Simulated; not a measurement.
# SrO: response to strain

SrO is deformed so: equal xx and yy strain of -2 %. What stress and forces result, by LAPW, PAW and all-electron datasets made for the crystal?

Program: an electronic-structure code. Level of theory: DFT PBE, scalar-relativistic. These are calculated values, not measurements.

**1. The starting structure**

The structure is cubic, space group Fm-3m (No. 225). The conventional cell has a = 5.140 Å, b = 5.140 Å, c = 5.140 Å, α = 90.00°, β = 90.00°, γ = 90.00°. Sr (site symmetry m-3m) is surrounded by 6 O at 2.57 Å. O (site symmetry m-3m) has 6 Sr at 2.57 Å as nearest neighbours.

Coordinates:

```
CELL_PARAMETERS angstrom
0.00000 2.56980 2.56980
2.56980 0.00000 2.56980
2.56980 2.56980 0.00000
ATOMIC_POSITIONS crystal
Sr 0.00000 0.00000 0.00000
O 0.50000 0.50000 0.50000
```

Atoms are numbered in the order of the input: Sr1, O2.

**2. The deformed structure**

Space group Fm-3m before, I4/mmm after.

**3. All-electron LAPW**

The input, input.yaml:

```yaml
crystal:
  lattice:
    - [0.0, 2.518404, 2.5698]
    - [2.518404, 0.0, 2.5698]
    - [2.518404, 2.518404, 0.0]
  atoms:
    - { symbol: Sr, position: [0.0, 0.0, 0.0] }
    - { symbol: O, position: [0.5, 0.5, 0.5] }
kpoints:
  mp_grid: { grid: [8, 8, 8] }
  band_path:
    path:
      - [0.0, 0.0, 0.0]
      - [0.0, 0.5, 0.5]
      - [0.25, 0.75, 0.5]
      - [0.0, 0.5, 0.0]
      - [0.0, 0.0, 0.0]
      - [0.5, 0.5, 0.0]
      - [0.37005, 0.62995, 0.0]
      - [-0.37005, 0.37005, 0.0]
      - [0.0, 0.0, 0.0]
    npoints: 5
scf:
  occupations: { method: fermi_dirac, width: 0.02 }
hamiltonian:
  xc: pbe
  pseudopotentials: { kind: all_electron, lapw: { basis_error: 0.00025 } }
output:
  forces: true
  stress: true
  eigenvalues: true
```

The run is started by

```
$ dft run input.yaml --threads 1 --pin off --max-ram 3072MiB --backend cpu --events-out ev --progress --plain --runs-dir out
```

What it wrote, shortened:

```text
LAPW: plane waves up to 8.320 Å⁻¹, error target 2.5e-4 eV per atom; small_component_spin mean_spin; O in spheres of 1.219 Å, 6 of its electrons in bands, Dirac shells []; Sr in spheres of 1.300 Å, 28 of its electrons in bands, Dirac shells []
[...]
Pseudopotentials: kind: all_electron
Pseudopotential: Sr, LAPW, valence charge 28, Koelling and Harmon's equation, gaussian nucleus
Pseudopotential: O, LAPW, valence charge 6, Koelling and Harmon's equation, gaussian nucleus
Functional definition: PBE
[...]
Crystal: 2 atoms, lattice volume = 32.597 Å³
Basis set: ecut = 263.70621312538253 eV, 331 PW (Γ), exchange–correlation at level 2
Bands: 21, of which v1, the nominal top of the filled ones, is band 17 counted from 1 (16 counted from 0)
Symmetry: 16 space group operations
Space group: I4/mmm (ITA 139), of the structure as read, at distance tolerance 3.2e-5 Å
k-points: 59 of 512
[...]
SCF iter   1: F=—  HF=-88572.536813 eV  |F-HF|=—  |Δ(HF+E_count)|=         —  Δρ=7.50e-2  dr2=2.73e0  ethr=8.02e-3  ⟨swp⟩=2.0  Hψ=7677  notcnv=0
[...]
the basis was enlarged: its passes take 140.0 KiB over the memory plan, 1 of 1 planned eigensolver slots
[...]
SCF iter   8: F=-88570.400376 eV  HF=-88570.400376 eV  |F-HF|=4.13e-9  |Δ(HF+E_count)|=   7.07e-6  Δρ=6.32e-6  dr2=1.65e-8  ethr=1.14e-8  ⟨swp⟩=2.0  Hψ=3540  notcnv=0
[...]
NSCF: frozen V_eff on 41 k-points
SCF converged after 8 iterations
Free energy (F): -88570.400376 eV
[...]
E sigma→0 (E₀):  -88570.400376 eV
Fermi energy:    11.588931 eV
[...]
--- Forces (eV/Å), atoms counted from 1 ---
  atom   1  Sr     0.00000000    -0.00000000     0.00000000
  atom   2  O     -0.00000000     0.00000000    -0.00000000
[...]
--- Stress (GPa, compression-positive) ---
        8.427601       0.000000       0.000000
        0.000000       8.427601       0.000000
        0.000000       0.000000       5.101057
  P = ⅓ Tr σ = 7.3188 GPa (73.188 kbar)
--- Band table (eV; the first three rows and the last of 59) ---
  k-point 0: bands = ["-314.5140", "-236.8871", "-236.8824", "-236.8824", "-108.8309", "-108.8309", "-108.8277", "-108.8275", "-108.8229", "-22.2224", "-5.1721", "-3.8207", "-3.8096", "-3.8096", "9.8863", "9.9652", "9.9652", "14.2456", "16.1871", "16.3483", "16.3483"]
[...]
```

Wall time 11 s (1 thread of Intel Xeon Platinum 8488C (Sapphire Rapids), shared host); peak memory 0.38 GiB.

In short: pressure 7.32 GPa; gap 3.24 eV, indirect from Γ to X.

**4. PAW with frozen cores**

The input, input.yaml:

```yaml
crystal:
  lattice:
    - [0.0, 2.518404, 2.5698]
    - [2.518404, 0.0, 2.5698]
    - [2.518404, 2.518404, 0.0]
  atoms:
    - { symbol: Sr, position: [0.0, 0.0, 0.0] }
    - { symbol: O, position: [0.5, 0.5, 0.5] }
kpoints:
  mp_grid: { grid: [8, 8, 8] }
scf:
  occupations: { method: fermi_dirac, width: 0.02 }
hamiltonian:
  xc: pbe
  pseudopotentials: { kind: paw }
output:
  forces: true
  stress: true
  eigenvalues: true
  efg: { contact_densities: true }
  write_density: true
  write_potential: true
  elf: true
  volumetric_format: npy
```

The run is started by

```
$ dft run input.yaml --threads 1 --pin off --max-ram 3072MiB --backend cpu --events-out ev --progress --plain --runs-dir out
```

What it wrote, shortened:

```text
Sr: output.efg is read without spin–orbit coupling, which moves field gradients at and beside such atoms by some per cent and up to a factor of two; PAW files take it under magnetization.noncollinear and magnetization.spin_orbit
[...]
Pseudopotentials: kind: paw
Pseudopotential: Sr, paw, valence charge 10, recommended cutoff 420 eV (normal)
Pseudopotential: O, paw, valence charge 6, recommended cutoff 420 eV (normal)
[... 1 set-up line as earlier in the session ...]
[...]
Crystal: 2 atoms, lattice volume = 32.597 Å³
Basis set: ecut = 420 eV, 625 PW (Γ), exchange–correlation on 50×50×48 points (8 copies of the dense FFT grid, shifted against one another)
Bands: 12, of which v1, the nominal top of the filled ones, is band 8 counted from 1 (7 counted from 0)
[... 2 set-up lines as earlier in the session ...]
k-points: 59 of 512
[...]
Fermi energy:    10.057638 eV
[...]
--- Forces (eV/Å), atoms counted from 1 ---
  atom   1  Sr     0.00000000    -0.00000000     0.00000000
  atom   2  O      0.00000000     0.00000000    -0.00000000
[...]
--- Stress (GPa, compression-positive) ---
        8.422607       0.000000       0.000000
        0.000000       8.422607       0.000000
        0.000000       0.000000       5.100525
  P = ⅓ Tr σ = 7.3152 GPa (73.152 kbar)
--- PAW observables at the nuclei: V_zz in 10²¹ V/m², potentials from the cell's mean, atoms counted from 1 ---
  atom   1  Sr V_zz =    +2.187011   η = 0.0000   by run symmetry: allowed
            electrostatic potential = -5512.440246 V   contact ρ = 401067.584937 e/Å³
  atom   2  O  V_zz =    +0.695522   η = 0.0000   by run symmetry: allowed
            electrostatic potential = -626.635766 V   contact ρ = 2157.115247 e/Å³
--- Band table (eV; the first three rows and the last of 59) ---
  k-point 0: bands = ["-23.7529", "-6.7063", "-5.3519", "-5.3409", "-5.3409", "8.3539", "8.4332", "8.4332", "12.7128", "14.6566", "14.8176", "14.8176"]
[...]
```

Run time: 3.3 s. Hardware: 1 thread of Intel Xeon Platinum 8488C (Sapphire Rapids), shared host; peak memory 0.38 GiB.

This run gives: pressure 7.32 GPa; gap on the k mesh 3.24 eV; Vzz Sr1 2.19 (η = 0.00), O2 0.70 (η = 0.00) (10²¹ V/m²).

The fields are shown in the conventional cell of this run's space group, carried over from its grid by interpolation.

Density in a lattice plane of the grid's cell (edges 3.56 and 5.14 Å, at 0.000 of the third edge), which holds Sr and O.

Ten even steps from '0' (0.03 e/Å³) to '9' (7.61 e/Å³):
```
2332100000001233
3321000000000123
1110000000000011
0000000000000000
0000000000000000
0000000000000000
1100000000000001
3310000000000013
8631000000000136
9851000000000158
8631000000000136
3310000000000013
1100000000000001
0000000000000000
0000000000000000
0000000000000000
1110000000000011
3321000000000123
2332100000001233
1232100000001232
```
Columns run along the first of these edges and rows up along the second, over one cell in 16 and 20 even steps from the bottom left corner. Atoms in the plane (fractional): Sr at (0.00, 0.00), O at (0.00, 0.50).

ELF in the same plane.

Ten even steps from ' ' (0.00) to '@' (0.86):
```
::==%%@@%%==..      ..==%%@@%%==
%%@@@@@@##--          --##@@@@@@
@@@@@@##==..          ..==##@@@@
**++==::..              ..::==++
......                      ....
======--::..          ..::--====
@@%%%%##++--..      ..--++##%%%%
@@@@@@%%##==..      ..==##%%@@@@
**##@@@@%%++::      ::++%%@@@@##
::++%%@@%%++::      ::++%%@@%%++
**##@@@@%%++::      ::++%%@@@@##
@@@@@@%%##==..      ..==##%%@@@@
@@%%%%##++--..      ..--++##%%%%
======--::..          ..::--====
......                      ....
**++==::..              ..::==++
@@@@@@##==..          ..==##@@@@
%%@@@@@@##--          --##@@@@@@
::==%%@@%%==..      ..==%%@@%%==
  ..##@@@@++..      ..++@@@@##..
```
Columns run along the first of these edges and rows up along the second, over one cell in 16 and 20 even steps from the bottom left corner. Atoms in the plane (fractional): Sr at (0.00, 0.00), O at (0.00, 0.50).

Both are smooth fields of the valence electrons: close to the nuclei they are not physical.

Maxima of ELF outside the ion cores: 0.83 in the shell around O, 0.6 Å from O.

**5. All-electron PAW on datasets made for the crystal**

input.yaml: that of step 4 with these lines changed.

```diff
@@ -14,3 +14,3 @@
   xc: pbe
-  pseudopotentials: { kind: paw }
+  pseudopotentials: { kind: all_electron, datasets: crystal }
 output:
@@ -20,5 +20 @@
   efg: { contact_densities: true }
-  write_density: true
-  write_potential: true
-  elf: true
-  volumetric_format: npy
```

The run is started by

```
$ dft run input.yaml --threads 1 --pin off --max-ram 3072MiB --backend cpu --events-out ev --progress --plain --runs-dir out
```

What it wrote, shortened:

```text
[...]
Sr: output.efg is read without spin–orbit coupling, which moves field gradients at and beside such atoms by some per cent and up to a factor of two; PAW files take it under magnetization.noncollinear and magnetization.spin_orbit
[...]
[... 1 set-up line as earlier in the session ...]
Pseudopotential: Sr, paw, valence charge 10, recommended cutoff 320 eV (normal), Koelling and Harmon's equation, gaussian nucleus
Pseudopotential: O, paw, valence charge 6, recommended cutoff 320 eV (normal), Koelling and Harmon's equation, gaussian nucleus
[... 1 set-up line as earlier in the session ...]
[...]
Crystal: 2 atoms, lattice volume = 32.597 Å³
Basis set: ecut = 320 eV, 411 PW (Γ), exchange–correlation on 48×48×48 points (8 copies of the dense FFT grid, shifted against one another)
Bands: 12, of which v1, the nominal top of the filled ones, is band 8 counted from 1 (7 counted from 0)
[... 1 set-up line as earlier in the session ...]
[...]
--- Forces (eV/Å), atoms counted from 1 ---
  atom   1  Sr     0.00000000     0.00000000     0.00000000
  atom   2  O      0.00000000     0.00000000     0.00000000
[...]
--- Stress (GPa, compression-positive) ---
        8.429533       0.000000       0.000000
        0.000000       8.429533       0.000000
        0.000000       0.000000       5.102528
  P = ⅓ Tr σ = 7.3205 GPa (73.205 kbar)
--- PAW observables at the nuclei: V_zz in 10²¹ V/m², potentials from the cell's mean, atoms counted from 1 ---
  atom   1  Sr V_zz =    +2.162679   η = 0.0000   by run symmetry: allowed
            electrostatic potential = -5512.345043 V   contact ρ = 401137.621643 e/Å³
  atom   2  O  V_zz =    +0.691425   η = 0.0000   by run symmetry: allowed
            electrostatic potential = -626.692994 V   contact ρ = 2157.636595 e/Å³
--- Band table (eV; the first three rows and the last of 59) ---
  k-point 0: bands = ["-22.2223", "-5.1721", "-3.8205", "-3.8095", "-3.8095", "9.8863", "9.9651", "9.9651", "14.2458", "16.1871"]
[...]
```

Run time: 6.1 s. Hardware: 1 thread of Intel Xeon Platinum 8488C (Sapphire Rapids), shared host; peak memory 0.43 GiB.

This run gives: pressure 7.32 GPa; gap on the k mesh 3.24 eV; Vzz Sr1 2.16 (η = 0.00), O2 0.69 (η = 0.00) (10²¹ V/m²).

**6. Side by side**

Stress (GPa, compression positive):

```csv
method,xx,yy,zz,yz,xz,xy
LAPW,8.43,8.43,5.10,0.00,0.00,0.00
PAW,8.42,8.42,5.10,0.00,0.00,0.00
crystal datasets,8.43,8.43,5.10,0.00,0.00,0.00
```

| method | pressure (GPa) | gap on the k mesh (eV) | Vzz Sr1 (10²¹ V/m²) | Vzz O2 (10²¹ V/m²) | SCF cycles, all passes |
| --- | --- | --- | --- | --- | --- |
| LAPW | 7.32 | 3.24 | – | – | 8 |
| PAW | 7.32 | 3.24 | 2.19 | 0.70 | 6 |
| crystal datasets | 7.32 | 3.24 | 2.16 | 0.69 | 10 |

**7. Outcome**

| quantity | value |
| --- | --- |
| pressure | LAPW 7.32, PAW 7.32, crystal datasets 7.32 GPa |
| largest shear or deviatoric stress (LAPW) | 2.22 GPa |

The largest part of the stress beyond the pressure is 2.22 GPa in size, in the zz component; the atoms are carried along and not relaxed. No run of the undeformed cell stands beside it, so the pressure holds what the given cell had before the change. PAW: stress within 0.01 GPa of LAPW. Crystal datasets: stress within 0.01 GPa of LAPW.
